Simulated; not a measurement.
# Au2S: from a guess to a relaxed structure, part 2 of 4

Aim: relax a trial structure of Au2S and see where it ends.

DFT PBE, scalar-relativistic, plane waves, PAW. Earlier steps stand in the parts before.

## (4) Rough relaxation on the coarse mesh

input.yaml reads:

```yaml
crystal:
  lattice:
    - [1.5813129, 0.91297143, 6.43797001]
    - [-1.5813129, 0.91297143, 6.43797001]
    - [0.0, -1.82594286, 6.43797001]
  atoms:
    - { symbol: S, position: [0.99977505, 0.99977505, 0.99977505] }
    - { symbol: Au, position: [0.41293022, 0.41293022, 0.41293022] }
    - { symbol: Au, position: [0.25329575, 0.25329575, 0.25329575] }
basis:
  ecutwfc: 420
kpoints:
  mp_grid: { grid: [6, 6, 6] }
hamiltonian:
  xc: pbe
scf:
  occupations: { method: gaussian, width: 0.1 }
  lower_state_search: "off"
output:
  forces: true
  stress: true
  eigenvalues: true
relax:
  adjacent_minimum: "off"
  f_tol: 0.04
  max_steps: 70
  cell: { stress_tol: 0.4 }
```

The run is started by

```bash
$ dft run input.yaml --threads 1 --pin off --max-ram 2560MiB --backend cpu --events-out ev --progress --plain --runs-dir out
```

What it wrote:

```text
Warning: RAYON_NUM_THREADS=1 ignored (pool sized by the plan → 1); use --threads N
basis.fft_grid_basis auto: the FFT boxes are laid along the combinations [[1, 0, -1], [0, 1, -1], [0, 0, 1]] of the cell's own vectors, 3.163, 3.163 and 6.692 Å long. The dense box has 24×24×45 points. Along the cell's own vectors, as sized, it would have 45×45×45, 3.52 times as many. Of the 6 symmetry operations that the crystal satisfies within crystal.symmetry.tolerance (time reversal apart; of a slab, those that keep its plane) the dense box along the cell's own vectors carries 6, and the one as laid loses 4 of those. basis.fft_grid_basis: typed keeps the cell's own vectors: state it where this run's energies or levels are differenced outside the engine with another run's, or held beside a run that keeps those vectors.
Engine: dft, x86_64-unknown-linux-gnu
Pseudopotentials: kind: paw
Pseudopotential: S, paw, valence charge 6, recommended cutoff 420 eV (normal), S.paw
Pseudopotential: Au, paw, valence charge 19, recommended cutoff 420 eV (normal), Au.paw
Functional definition: PBE
  parameter kappa = 0.804
  parameter beta = 0.06672455060314922
  exchange = pbe_x(kappa = kappa, mu = beta*pi^2/3)
  correlation = pbe_c(beta = beta)
Crystal: 3 atoms, lattice volume = 55.767 Å³
Basis set: ecut = 420 eV, 1077 PW (Γ), FFT grids on a1−a3, a2−a3, a3, exchange–correlation on 48×48×90 points (8 copies of the dense FFT grid, shifted against one another)
Bands: 27, of which v1, the nominal top of the filled ones, is band 22 counted from 1 (21 counted from 0)
Symmetry: 6 space group operations
Space group: R3m (ITA 160), of the structure as read, at distance tolerance 3.8e-5 Å
k-points: 32 of 216 (time reversal used)
Non-local potential: S, projectors of the file, l = 0: 2, l = 1: 2, l = 2: 2
Non-local potential: Au, projectors of the file, l = 0: 3, l = 1: 2, l = 2: 2, l = 3: 1
PAW form: soft (Blöchl's): semilocal exchange-correlation on the pseudo side does not see the compensation charge
PAW one-centre angular grid: S, 110 points (default); XC on 64 Gauss nodes
PAW one-centre angular grid: Au, 590 points (default); XC on 64 Gauss nodes
Initial density: superposition of atomic densities (neutral atoms: chi_scale 0, normalization atom), corrected by the library's trained network
Initial wavefunctions: pseudopotential atomic-orbital guess
Functional: x = pbe(κ = 0.804, μ = 0.2195149727645171), c = pbe(β = 0.06672455060314922)
SCF iter   1: F=—  HF=-27197.467123 eV  |F-HF|=—  |Δ(HF+E_count)|=         —  Δρ=6.30e-3  dr2=7.83e-2  ethr=1.77e-3  ⟨swp⟩=5.6  Hψ=3782  notcnv=0
preconditioner: auto → Kerker (q_TF=auto, 2.623 Å⁻¹)  [metal: Δε(μ)=0.044 eV  Ē_g=9.892 eV  σ=0.100 eV  W_gap=0.23  n_scr=16 (ndim 8)  ℏωp=26.3 eV  f_vac=0.010  D(μ)=1.85/eV (n_scr^D=16)]
SCF iter   2: F=—  HF=-27197.459669 eV  |F-HF|=—  |Δ(HF+E_count)|=   7.45e-3  Δρ=3.21e-3  dr2=2.30e-2  ethr=1.78e-4  ⟨swp⟩=1.0  Hψ=1120  notcnv=0
SCF iter   3: F=—  HF=-27197.457153 eV  |F-HF|=—  |Δ(HF+E_count)|=   2.52e-3  Δρ=9.18e-4  dr2=1.74e-3  ethr=5.22e-5  ⟨swp⟩=2.2  Hψ=1167  notcnv=0
SCF iter   4: F=—  HF=-27197.456959 eV  |F-HF|=—  |Δ(HF+E_count)|=   1.94e-4  Δρ=3.76e-4  dr2=2.37e-4  ethr=3.95e-6  ⟨swp⟩=2.0  Hψ=1216  notcnv=0
SCF iter   5: F=—  HF=-27197.456946 eV  |F-HF|=—  |Δ(HF+E_count)|=   1.35e-5  Δρ=1.44e-4  dr2=2.02e-5  ethr=5.39e-7  ⟨swp⟩=2.4  Hψ=1133  notcnv=0
SCF iter   6: F=—  HF=-27197.456986 eV  |F-HF|=—  |Δ(HF+E_count)|=   4.01e-5  Δρ=4.47e-5  dr2=1.81e-6  ethr=4.60e-8  ⟨swp⟩=2.5  Hψ=1245  notcnv=0
SCF iter   7: F=—  HF=-27197.456986 eV  |F-HF|=—  |Δ(HF+E_count)|=   2.42e-7  Δρ=1.38e-5  dr2=1.42e-7  ethr=4.12e-9  ⟨swp⟩=2.1  Hψ=1163  notcnv=0
SCF iter   8: F=-27197.456986 eV  HF=-27197.456986 eV  |F-HF|=1.09e-8  |Δ(HF+E_count)|=   3.37e-8  Δρ=5.76e-6  dr2=2.14e-8  ethr=2.27e-10  ⟨swp⟩=5.8  Hψ=3225  notcnv=0
SCF 1 converged in 8 iterations: F = -27197.456986 eV  dr2 = 2.14e-8
relax step   1: F+E_penalty+E_count = -27197.45698607 eV  Δ(F+E_penalty+E_count) = +0.000e0 eV  max|allowed force component| = 3.936e0 eV/Å  Δτ_max = 0.0000 Å  P = +24.772 GPa  Ω = 55.767 Å³  (8 SCF iters, dr2 threshold 1.00e-7 eV, accepted)
Crystal: 3 atoms, lattice volume = 58.764 Å³
Basis set: ecut = 420 eV, 1173 PW (Γ), FFT grids on a1−a3, a2−a3, a3, exchange–correlation on 48×48×90 points (8 copies of the dense FFT grid, shifted against one another)
Initial density: handed on by an earlier stage of this run
Initial wavefunctions: those handed on with the density
iter 1 solved again at ethr=4.45e-4 eV; its pass at ethr=3.10e-3 eV (dr2=1.96e-1 eV) is discarded
SCF iter   1: F=—  HF=-27198.795105 eV  |F-HF|=—  |Δ(HF+E_count)|=         —  Δρ=1.71e-2  dr2=1.93e-1  ethr=4.45e-4  ⟨swp⟩=1.0  Hψ=4443  notcnv=0
preconditioner: auto → Kerker (q_TF=auto, 2.600 Å⁻¹)  [metal: Δε(μ)=0.059 eV  Ē_g=9.187 eV  σ=0.100 eV  W_gap=0.32  n_scr=22 (ndim 8)  ℏωp=25.6 eV  f_vac=0.000  D(μ)=2.42/eV (n_scr^D=22)]
SCF iter   2: F=—  HF=-27198.760506 eV  |F-HF|=—  |Δ(HF+E_count)|=   3.46e-2  Δρ=8.59e-3  dr2=6.64e-2  ethr=4.39e-4  ⟨swp⟩=1.9  Hψ=939  notcnv=0
SCF iter   3: F=—  HF=-27198.749179 eV  |F-HF|=—  |Δ(HF+E_count)|=   1.13e-2  Δρ=1.78e-3  dr2=6.88e-3  ethr=1.51e-4  ⟨swp⟩=2.5  Hψ=1237  notcnv=0
SCF iter   4: F=—  HF=-27198.748254 eV  |F-HF|=—  |Δ(HF+E_count)|=   9.25e-4  Δρ=6.55e-4  dr2=7.72e-4  ethr=1.56e-5  ⟨swp⟩=2.5  Hψ=1288  notcnv=0
SCF iter   5: F=—  HF=-27198.748158 eV  |F-HF|=—  |Δ(HF+E_count)|=   9.54e-5  Δρ=2.14e-4  dr2=5.17e-5  ethr=1.76e-6  ⟨swp⟩=2.2  Hψ=1231  notcnv=0
SCF iter   6: F=—  HF=-27198.748197 eV  |F-HF|=—  |Δ(HF+E_count)|=   3.86e-5  Δρ=5.86e-5  dr2=2.26e-6  ethr=1.18e-7  ⟨swp⟩=2.2  Hψ=1218  notcnv=0
SCF iter   7: F=—  HF=-27198.748198 eV  |F-HF|=—  |Δ(HF+E_count)|=   7.62e-7  Δρ=2.80e-5  dr2=6.16e-7  ethr=6.82e-10  ⟨swp⟩=5.6  Hψ=3618  notcnv=0
SCF iter   8: F=-27198.748198 eV  HF=-27198.748198 eV  |F-HF|=1.26e-8  |Δ(HF+E_count)|=   7.65e-8  Δρ=8.89e-6  dr2=6.29e-8  ethr=6.82e-10  ⟨swp⟩=4.1  Hψ=2852  notcnv=0
SCF 2 converged in 8 iterations: F = -27198.748198 eV  dr2 = 6.29e-8
relax step   2: F+E_penalty+E_count = -27198.74819765 eV  Δ(F+E_penalty+E_count) = -1.291e0 eV  max|allowed force component| = 1.812e0 eV/Å  Δτ_max = 0.1942 Å  P = +3.115 GPa  Ω = 58.764 Å³  energy of the carried Pulay correction = -8.683e-4 eV  (8 SCF iters, dr2 threshold 3.00e-7 eV, accepted)
Crystal: 3 atoms, lattice volume = 55.715 Å³
Basis set: ecut = 420 eV, 1113 PW (Γ), FFT grids on a1−a3, a2−a3, a3, exchange–correlation on 48×48×90 points (8 copies of the dense FFT grid, shifted against one another)
iter 1 solved again at ethr=2.06e-4 eV; its pass at ethr=3.10e-3 eV (dr2=9.06e-2 eV) is discarded
SCF iter   1: F=—  HF=-27199.352954 eV  |F-HF|=—  |Δ(HF+E_count)|=         —  Δρ=1.24e-2  dr2=8.83e-2  ethr=2.06e-4  ⟨swp⟩=1.0  Hψ=4384  notcnv=0
preconditioner: auto → Kerker (q_TF=auto, 2.623 Å⁻¹)  [metal: Δε(μ)=0.053 eV  Ē_g=9.218 eV  σ=0.100 eV  W_gap=0.29  n_scr=16 (ndim 8)  ℏωp=26.3 eV  f_vac=0.000  D(μ)=1.68/eV (n_scr^D=10)]
SCF iter   2: F=—  HF=-27199.342115 eV  |F-HF|=—  |Δ(HF+E_count)|=   1.08e-2  Δρ=6.79e-3  dr2=2.91e-2  ethr=2.01e-4  ⟨swp⟩=1.0  Hψ=864  notcnv=0
SCF iter   3: F=—  HF=-27199.337794 eV  |F-HF|=—  |Δ(HF+E_count)|=   4.32e-3  Δρ=8.24e-4  dr2=7.77e-4  ethr=6.61e-5  ⟨swp⟩=2.3  Hψ=1216  notcnv=0
SCF iter   4: F=—  HF=-27199.337764 eV  |F-HF|=—  |Δ(HF+E_count)|=   3.01e-5  Δρ=3.60e-4  dr2=1.37e-4  ethr=1.77e-6  ⟨swp⟩=1.6  Hψ=960  notcnv=0
SCF iter   5: F=—  HF=-27199.337775 eV  |F-HF|=—  |Δ(HF+E_count)|=   1.12e-5  Δρ=1.23e-4  dr2=1.79e-5  ethr=3.12e-7  ⟨swp⟩=2.4  Hψ=1339  notcnv=0
SCF iter   6: F=—  HF=-27199.337775 eV  |F-HF|=—  |Δ(HF+E_count)|=   9.36e-8  Δρ=5.07e-5  dr2=1.75e-6  ethr=4.07e-8  ⟨swp⟩=2.4  Hψ=1377  notcnv=0
SCF iter   7: F=-27199.337775 eV  HF=-27199.337775 eV  |F-HF|=1.19e-9  |Δ(HF+E_count)|=   6.38e-8  Δρ=1.61e-5  dr2=1.57e-7  ethr=6.82e-10  ⟨swp⟩=5.1  Hψ=3553  notcnv=0
SCF 3 converged in 7 iterations: F = -27199.337775 eV  dr2 = 1.57e-7
relax step   3: F+E_penalty+E_count = -27199.33777474 eV  Δ(F+E_penalty+E_count) = -5.896e-1 eV  max|allowed force component| = 1.338e0 eV/Å  Δτ_max = 0.1945 Å  P = -0.071 GPa  Ω = 55.715 Å³  energy of the carried Pulay correction = +1.527e-5 eV  (7 SCF iters, dr2 threshold 3.00e-7 eV, accepted)
[... from here on, the SCF cycles and remarks between the steps are left out ...]
relax step   4: F+E_penalty+E_count = -27199.53321775 eV  Δ(F+E_penalty+E_count) = -1.954e-1 eV  max|allowed force component| = 7.399e-1 eV/Å  Δτ_max = 0.1948 Å  P = +5.898 GPa  Ω = 52.689 Å³  energy of the carried Pulay correction = +9.417e-4 eV  (7 SCF iters, dr2 threshold 3.00e-7 eV, accepted)
relax step   5: F+E_penalty+E_count = -27199.60888935 eV  Δ(F+E_penalty+E_count) = -7.567e-2 eV  max|allowed force component| = 4.218e-1 eV/Å  Δτ_max = 0.0676 Å  P = +0.013 GPa  Ω = 55.295 Å³  energy of the carried Pulay correction = +1.410e-4 eV  (7 SCF iters, dr2 threshold 3.00e-7 eV, accepted)
relax step   6: F+E_penalty+E_count = -27199.65145099 eV  Δ(F+E_penalty+E_count) = -4.256e-2 eV  max|allowed force component| = 2.347e-1 eV/Å  Δτ_max = 0.0204 Å  P = -0.303 GPa  Ω = 56.014 Å³  energy of the carried Pulay correction = -7.341e-5 eV  (6 SCF iters, dr2 threshold 3.00e-7 eV, accepted)
relax step   7: F+E_penalty+E_count = -27199.70748198 eV  Δ(F+E_penalty+E_count) = -5.603e-2 eV  max|allowed force component| = 2.312e-1 eV/Å  Δτ_max = 0.0304 Å  P = -0.099 GPa  Ω = 56.985 Å³  energy of the carried Pulay correction = -3.584e-4 eV  (7 SCF iters, dr2 threshold 3.00e-7 eV, accepted)
relax step   8: F+E_penalty+E_count = -27199.74787743 eV  Δ(F+E_penalty+E_count) = -4.040e-2 eV  max|allowed force component| = 1.930e-1 eV/Å  Δτ_max = 0.0285 Å  P = -0.376 GPa  Ω = 57.724 Å³  energy of the carried Pulay correction = -5.723e-4 eV  (6 SCF iters, dr2 threshold 3.00e-7 eV, accepted)
relax step   9: F+E_penalty+E_count = -27199.75047471 eV  Δ(F+E_penalty+E_count) = -2.597e-3 eV  max|allowed force component| = 6.472e-2 eV/Å  Δτ_max = 0.0143 Å  P = -0.141 GPa  Ω = 57.606 Å³  energy of the carried Pulay correction = -5.382e-4 eV  (5 SCF iters, dr2 threshold 3.00e-7 eV, accepted)
relax step  10: F+E_penalty+E_count = -27199.75112006 eV  Δ(F+E_penalty+E_count) = -6.454e-4 eV  max|allowed force component| = 1.685e-2 eV/Å  Δτ_max = 0.0169 Å  P = +0.105 GPa  Ω = 57.523 Å³  energy of the carried Pulay correction = -5.143e-4 eV  (5 SCF iters, dr2 threshold 2.62e-7 eV, accepted)
relax step  11: F+E_penalty+E_count = -27199.77012689 eV  Δ(F+E_penalty+E_count) = -1.901e-2 eV  max|allowed force component| = 1.602e-2 eV/Å  Δτ_max = 0.0000 Å  P = +0.786 GPa  Ω = 57.523 Å³  stress off target by 1.14e0 GPa  SCF on the basis re-selected at this cell (its energy is not comparable with the rows above)  (7 SCF iters)
relax step  12: F+E_penalty+E_count = -27199.77629410 eV  Δ(F+E_penalty+E_count) = -6.167e-3 eV  max|allowed force component| = 2.440e-2 eV/Å  Δτ_max = 0.0137 Å  P = -0.839 GPa  Ω = 58.789 Å³  energy of the carried Pulay correction = -3.085e-4 eV  (6 SCF iters, dr2 threshold 3.00e-7 eV, accepted)
relax step  13: F+E_penalty+E_count = -27199.77789869 eV  Δ(F+E_penalty+E_count) = -1.605e-3 eV  max|allowed force component| = 2.913e-2 eV/Å  Δτ_max = 0.0065 Å  P = +0.424 GPa  Ω = 58.253 Å³  energy of the carried Pulay correction = -1.388e-4 eV  (6 SCF iters, dr2 threshold 3.00e-7 eV, accepted)
relax step  14: F+E_penalty+E_count = -27199.77885149 eV  Δ(F+E_penalty+E_count) = -9.528e-4 eV  max|allowed force component| = 3.907e-3 eV/Å  Δτ_max = 0.0023 Å  P = -0.011 GPa  Ω = 58.376 Å³  energy of the carried Pulay correction = -1.836e-4 eV  (5 SCF iters, dr2 threshold 3.00e-7 eV, accepted)
Basis set: ecut = 420 eV, 1145 PW (Γ), FFT grids on a1−a3, a2−a3, a3, exchange–correlation on 50×50×72 points (8 copies of the dense FFT grid, shifted against one another)
iter 1 solved again at ethr=5.19e-8 eV; its pass at ethr=3.10e-3 eV (dr2=2.28e-5 eV) is discarded
SCF iter   1: F=—  HF=-27199.778694 eV  |F-HF|=—  |Δ(HF+E_count)|=         —  Δρ=2.48e-4  dr2=1.26e-6  ethr=5.19e-8  ⟨swp⟩=3.0  Hψ=5659  notcnv=0
preconditioner: auto → Kerker (q_TF=auto, 2.603 Å⁻¹)  [metal: Δε(μ)=0.021 eV  Ē_g=9.143 eV  σ=0.100 eV  W_gap=0.12  n_scr=22 (ndim 8)  ℏωp=25.7 eV  f_vac=0.009  D(μ)=2.23/eV (n_scr^D=22)]
SCF iter   2: F=—  HF=-27199.778922 eV  |F-HF|=—  |Δ(HF+E_count)|=   2.29e-4  Δρ=1.26e-4  dr2=3.45e-7  ethr=2.86e-9  ⟨swp⟩=2.4  Hψ=1194  notcnv=0
SCF iter   3: F=—  HF=-27199.779012 eV  |F-HF|=—  |Δ(HF+E_count)|=   9.01e-5  Δρ=3.86e-6  dr2=1.14e-8  ethr=7.84e-10  ⟨swp⟩=2.0  Hψ=1276  notcnv=0
SCF iter   4: F=—  HF=-27199.779012 eV  |F-HF|=—  |Δ(HF+E_count)|=   1.40e-8  Δρ=1.67e-6  dr2=3.63e-9  ethr=4.36e-12  ⟨swp⟩=4.8  Hψ=3322  notcnv=0
SCF iter   5: F=-27199.779012 eV  HF=-27199.779012 eV  |F-HF|=2.91e-11  |Δ(HF+E_count)|=   1.08e-9  Δρ=7.05e-7  dr2=4.09e-10  ethr=4.36e-12  ⟨swp⟩=4.0  Hψ=2832  notcnv=0
SCF 15 converged in 5 iterations: F = -27199.779012 eV  dr2 = 4.09e-10
relax step  15: F+E_penalty+E_count = -27199.77901245 eV  Δ(F+E_penalty+E_count) = -1.610e-4 eV  max|allowed force component| = 3.989e-3 eV/Å  Δτ_max = 0.0000 Å  P = -0.017 GPa  Ω = 58.376 Å³  stress off target by 5.40e-2 GPa  SCF on the basis re-selected at this cell (its energy is not comparable with the rows above)  (5 SCF iters)
basis re-selected at this cell: Δ(F+E_penalty+E_count) = -1.610e-4 eV, ΔP = -0.007 GPa vs the last step (what re-selecting the basis moved, of the pressure what is left beyond the Pulay correction that the steps carried, after the strain that the cell walked since its last selection, with what the two solves' SCF thresholds leave and, on support functions, any second-order correction that the steps lacked; it is no measure of the basis error at this ecutwfc). The dense FFT grid was sized anew with the basis: this SCF ran on 25×25×36 points, the steps before it on 25×25×40, so part of this shift can come from that change (see relax.cell in the input reference). This SCF's stress stands 5.40e-2 GPa from its target on what of the cell is left free (relax.cell.stress_tol is 4.00e-1 GPa) and its largest allowed force component is 3.99e-3 eV/Å (relax.f_tol is 4.00e-2 eV/Å): within both
SCF converged after 5 iterations
Free energy (F): -27199.779012 eV
Harris-Foulkes:  -27199.779012 eV  (|F-HF|=2.91e-11)
Internal energy: -27199.767871 eV  (E = F + TS)
E sigma→0 (E₀):  -27199.773442 eV
Entropy (-TS):   -0.011142 eV (-3.714 meV/atom)
Fermi energy:    13.783260 eV
--- Per-component energies (eV) ---
  E_band       = -623.731878
  E_kinetic    = 1312.834755
  E_local      = -4805.420949  (includes V_loc(G=0)·N_el)
  E_nonlocal   = 177.896499
  E_hartree    = 2027.106596
  E_xc         = -550.919474
  E_vxc        = -634.936247  (∫ρ·V_xc dr)
  E_paw        = -20013.753075  (= ΣΔE_a)
  E_vpaw       = -728.321910  (= ΣTr[D̂ρ^β])
  E_aug_tail   = 0.002862  (compensation charges beyond the density's cutoff)
  E_ewald      = -5347.515085
  E_smearing   = -0.011142  (= −TS)
  E_closure    = -0.000000  (closes the sum)
  Σ components = -27199.779012   (vs F -27199.779012, Δ=0.00e0)
--- Forces (eV/Å), atoms counted from 1 ---
  atom   1  S     -0.00000000     0.00000000    -0.00072144
  atom   2  Au    -0.00000000    -0.00000000    -0.00326554
  atom   3  Au    -0.00000000    -0.00000000     0.00398981
  max |Σ_I F_I| component: 2.83e-6 eV/Å
--- Stress (GPa, compression-positive) ---
        0.000919      -0.000000       0.000000
       -0.000000       0.000919       0.000000
        0.000000       0.000000      -0.053970
  P = ⅓ Tr σ = -0.0174 GPa (-0.174 kbar)
--- Band table (eV; the first three rows and the last of 32) ---
  k-point 0: bands = ["-91.7169", "-91.3680", "-43.1871", "-43.1556", "-43.1556", "-42.8752", "-42.7863", "-42.7863", "-0.1861", "7.4969", "8.3219", "8.3219", "8.9506", "9.0705", "9.0705", "10.0912", "10.0912", "10.1142", "10.8042", "10.8042", "11.3470", "14.0841", "14.0841", "18.4281", "20.4040", "22.4804", "22.4804"]
  k-point 1: bands = ["-91.7169", "-91.3680", "-43.1864", "-43.1587", "-43.1564", "-42.8752", "-42.7867", "-42.7864", "0.0104", "7.5148", "7.8955", "8.3756", "8.8198", "9.1426", "9.2587", "9.7558", "10.1312", "10.4801", "10.8158", "11.1247", "11.8741", "13.4410", "14.0201", "18.8342", "19.4380", "21.0052", "21.9371"]
  k-point 2: bands = ["-91.7168", "-91.3680", "-43.1849", "-43.1651", "-43.1580", "-42.8751", "-42.7875", "-42.7864", "0.4308", "7.1017", "7.7331", "8.4994", "8.9026", "9.2212", "9.3317", "10.0364", "10.2978", "10.5895", "10.7968", "11.0801", "12.0703", "13.8058", "14.0166", "16.4879", "18.6214", "20.1360", "20.8075"]
  k-point 31: bands = ["-91.7169", "-91.3680", "-43.1811", "-43.1558", "-43.1558", "-42.8815", "-42.7861", "-42.7861", "0.0255", "6.1770", "8.0833", "8.0833", "8.3679", "8.9945", "8.9945", "10.4524", "10.4524", "11.1485", "11.1485", "11.3288", "13.7129", "13.7129", "13.9207", "15.3391", "21.1972", "21.1972", "22.0940"]
--- Relaxed structure (13 steps of the walk, 13 accepted, 2 SCFs on fresh bases) ---
  F+E_penalty+E_count = -27199.77901245 eV   max|allowed force component| = 3.989e-3 eV/Å   (the final SCF, on the basis selected at the relaxed cell)
  cell:  # Å, volume = 58.3761 Å³
    - [1.8517028316913682, 1.069081128336203, 4.9147564294243935]
    - [-1.8517028316913682, 1.069081128336203, 4.9147564294243935]
    - [1.5631201918556955e-17, -2.138162256672406, 4.9147564294243935]
  atoms:
    - { symbol: S, position: [0.9942038194153895, 0.9942038194153895, 0.9942038194153895] }
    - { symbol: Au, position: [0.44307370556445824, 0.44307370556445824, 0.44307370556445824] }
    - { symbol: Au, position: [0.2287234950201526, 0.2287234950201526, 0.2287234950201526] }
```

Wall time 36 s (1 thread of INTEL XEON PLATINUM 8581C at 2.10GHz (Emerald Rapids), shared host); peak memory 0.42 GiB.

Relaxation path:

| step | E - E(step 1) (eV/cell) | largest force component (eV/Å) | pressure (GPa) | volume (Å³) |
| --- | --- | --- | --- | --- |
| 1 | 0.0000 | 3.9357 | 24.77 | 55.77 |
| 2 | -1.2912 | 1.8120 | 3.12 | 58.76 |
| 3 | -1.8808 | 1.3381 | -0.07 | 55.72 |
| 4 | -2.0762 | 0.7399 | 5.90 | 52.69 |
| 5 | -2.1519 | 0.4218 | 0.01 | 55.29 |
| 6 | -2.1945 | 0.2347 | -0.30 | 56.01 |
| 7 | -2.2505 | 0.2312 | -0.10 | 56.98 |
| 8 | -2.2909 | 0.1930 | -0.38 | 57.72 |
| 9 | -2.2935 | 0.0647 | -0.14 | 57.61 |
| 10 | -2.2941 | 0.0169 | 0.10 | 57.52 |
| 11 | -2.3131 | 0.0160 | 0.79 | 57.52 |
| 12 | -2.3193 | 0.0244 | -0.84 | 58.79 |
| 13 | -2.3209 | 0.0291 | 0.42 | 58.25 |
| 14 | -2.3219 | 0.0039 | -0.01 | 58.38 |
| 15 | -2.3220 | 0.0040 | -0.02 | 58.38 |

Step 1 is the start. Steps 11, 15 each repeat the geometry before them on a plane-wave basis chosen anew, so the energy can jump there without any move.

Lengths and angles in the start's conventional setting:

|  | before | after | change |
| --- | --- | --- | --- |
| a (Å) | 3.163 | 3.703 | +17.1 % |
| b (Å) | 3.163 | 3.703 | +17.1 % |
| c (Å) | 19.314 | 14.744 | -23.7 % |
| volume (Å³/atom) | 18.59 | 19.46 | +4.7 % |
| shortest distance (Å) | 2.390 | 2.587 | +8.3 % |
| space group (0.01 Å) | R3m | R3m | same |

Forces and stress were held to the start's 6 operations: a distortion of lower symmetry was not tested.

## (5) Spin check on a coarse mesh

input.yaml reads:

```yaml
crystal:
  lattice:
    - [1.8517028317, 1.0690811283, 4.9147564294]
    - [-1.8517028317, 1.0690811283, 4.9147564294]
    - [0.0, -2.1381622567, 4.9147564294]
  atoms:
    - { symbol: S, position: [0.0057961806, 0.0057961806, 0.0057961806] }
    - { symbol: Au, position: [0.5569262944, 0.5569262944, 0.5569262944], spin: 1.0 }
    - { symbol: Au, position: [0.771276505, 0.771276505, 0.771276505], spin: 1.0 }
basis:
  ecutwfc: 420
kpoints:
  mp_grid: { grid: [6, 6, 6] }
hamiltonian:
  xc: pbe
scf:
  occupations: { method: gaussian, width: 0.1 }
  lower_state_search: "off"
output:
  forces: true
  stress: true
  eigenvalues: true
  populations: true
magnetization:
  spin_polarized: true
```

The run is started by

```bash
$ dft run input.yaml --threads 1 --pin off --max-ram 2560MiB --backend cpu --events-out ev --progress --plain --runs-dir out
```

What it wrote (excerpt; [...] marks lines left out):

```text
[...]
SCF converged after 14 iterations
Magnetization: 0.0000 μB (22.0000 up, 22.0000 down)
Absolute magnetization: 0.0000 μB (∫|ρ↑−ρ↓|, with the PAW one-centre terms)
Spin contamination: 0.0000 ħ² per cell (⟨S²⟩ above its minimum at these occupations)
Per-site moments (μB) at R_I (Å): [(1.390129810061917e-6, 1.0672833042126173), (1.8395839251508917e-8, 1.1276920943907511), (1.251576436476601e-7, 1.0672833042126173)]
[...]
--- Stress (GPa, compression-positive) ---
        0.000932       0.000000       0.000000
        0.000000       0.000932       0.000000
        0.000000       0.000000      -0.053943
  P = ⅓ Tr σ = -0.0174 GPa (-0.174 kbar)
--- Band table (eV; the first three rows and the last of 64) ---
[...]
--- Löwdin populations: 3 sites ---
  site symbol       q [e]    m [muB]
     0      S      6.5454     0.0000
     1     Au     18.6413     0.0000
     2     Au     18.5116     0.0000
  spilling = 0.006858 (of n_electrons = 44.000000)
```

It took 7.8 s on 1 thread of INTEL XEON PLATINUM 8581C at 2.10GHz (Emerald Rapids), shared host; peak memory 0.45 GiB.

By site:

```tsv
atom	Löwdin electrons
S1	6.55
Au2	18.64
Au3	18.51
```

The Löwdin counts miss 0.30 of the 44 electrons, which the atomic orbitals do not span, so they are no charges.

The same cell is solved with trial moments on Au. The largest site moment that stays is 0.00 μB and the cell's total 0.00 μB. The workflow keeps spin only above 0.25 μB on a site, so the next run goes without spin.

(Part 2 of 4 ends here.)
